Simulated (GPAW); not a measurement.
The system is GaGe3.

```
Ge Ga
1.0
     4.27847    0.00000    0.00000
     0.00000    4.27847    0.00000
     0.00000    0.00000    4.27847
Ge Ga
3 1
Direct
  0.50000 0.50000 0.00000
  0.50000 0.00000 0.50000
  0.00000 0.50000 0.50000
  0.00000 0.00000 0.00000
```

The cell comes from a database or a generator and needn't be the stable form of this composition.

- Program: GPAW 26.7.0
- Task: relaxation of cell and atoms
- Functional: PBEsol
- Dispersion: D3
- Potentials or basis: PAW data sets generated in the run's folder for this functional
- Cutoff: 600 eV
- Basis: pw
- k mesh: 6 × 6 × 6
- Occupations: fermi-dirac, width 0.05 eV
- Spin: no spin polarisation

At the start: pressure -5.0 GPa; volume 19.58 Å³/atom.

How do energy, volume and symmetry change on relaxing?

Over 4 steps the energy falls by 26.7 meV/atom and the volume is 17.98 Å³/atom (-8.1 %); space group Pm-3m (No. 221, to 0.05 Å).

Step by step:
| step | energy change (eV) | largest force (eV/Å) | pressure (GPa) | volume (Å³) |
| --- | --- | --- | --- | --- |
| 1 | 0.0000 | 0.0000 | -5.01 | 78.32 |
| 2 | -0.0153 | 0.0000 | -4.69 | 77.81 |
| 3 | -0.1048 | 0.0000 | 0.71 | 71.17 |
| 4 | -0.1066 | 0.0000 | -0.06 | 71.94 |

Final structure:
```
Ge Ga
1.0
     4.15895    0.00000    0.00000
     0.00000    4.15895    0.00000
     0.00000    0.00000    4.15895
Ge Ga
3 1
Direct
  0.50000 0.50000 0.00000
  0.50000 0.00000 0.50000
  0.00000 0.50000 0.50000
  0.00000 0.00000 0.00000
```

Caveat: the real-space grid changes only in steps as the cell moves; pairwise dispersion overbinds metals, which lowers pressure and volume.

Cost: the PBEsol+D3 cell relaxation behind this (4 atoms in its input) took 66 s of wall time on one thread of Arm Neoverse V1. The host was shared, so the time is rough.
